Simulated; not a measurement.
The system is Cd2TeS.

```xyz
4
Lattice="4.4422 0.0000 0.0000 -2.2211 3.8471 0.0000 0.0000 0.0000 7.2696" Properties=species:S:1:pos:R:3 pbc="T T T"
Te    0.0000    0.0000    4.5801
Cd    0.0000    0.0000    0.1763
Cd    2.2211    1.2824    3.4425
S     2.2211    1.2824    0.8736
```

The cell comes from a database or a generator and needn't be the stable form of this composition.

- Program: an electronic-structure code
- Task: single point
- Functional: PBEsol
- Potentials or basis: all-electron LAPW, scalar-relativistic
- Cutoff: 253 eV (chosen from the basis error)
- Basis error allowed: 0.001 eV/atom
- k mesh: 7 × 7 × 4
- Occupations: fermi-dirac, width 0.05 eV
- Spin: no spin polarisation

On this cell: pressure -2.6 GPa; largest force 0.080 eV/Å; band gap on the k mesh none (metal or under the smearing width).

The same run follows on a disturbed copy (atoms moved at random, drawn with an rms of 0.05 Å):

```
CELL_PARAMETERS angstrom
4.44222 0.00000 0.00000
-2.22111 3.84707 0.00000
0.00000 0.00000 7.26964
ATOMIC_POSITIONS crystal
Te 0.99324 0.97990 0.62473
Cd 0.99293 0.99704 0.02701
Cd 0.67056 0.32862 0.47582
S 0.65558 0.32416 0.11578
```

**Question.** What changes?

**Answer.** The energy (extrapolated to zero smearing) moves by +5.2 meV/atom; pressure -2.5 GPa; largest force 0.393 eV/Å; band gap on the k mesh none (metal or under the smearing width).

Forces on the atoms (eV/Å):
```
Te   0.031  0.314  0.168
Cd  -0.013 -0.073 -0.145
Cd  -0.059 -0.295 -0.253
S    0.042  0.054  0.230
```

Stress tensor (GPa, compression positive):
```
-2.64 -0.02  0.03
-0.02 -1.74  0.38
 0.03  0.38 -3.11
```

Run times: of two timed runs behind this (PBEsol single point; inputs of 4 atoms), the shorter took 34 s of wall time and the longer 2.1 min, on 2 threads of Arm Neoverse V2. Launch command: `dft run input.yaml --threads 2 --pin off --max-ram 8192MiB --backend cpu --events-out ev --progress --plain --runs-dir out`. The hosts were shared, so the times are rough. The program was a development build.
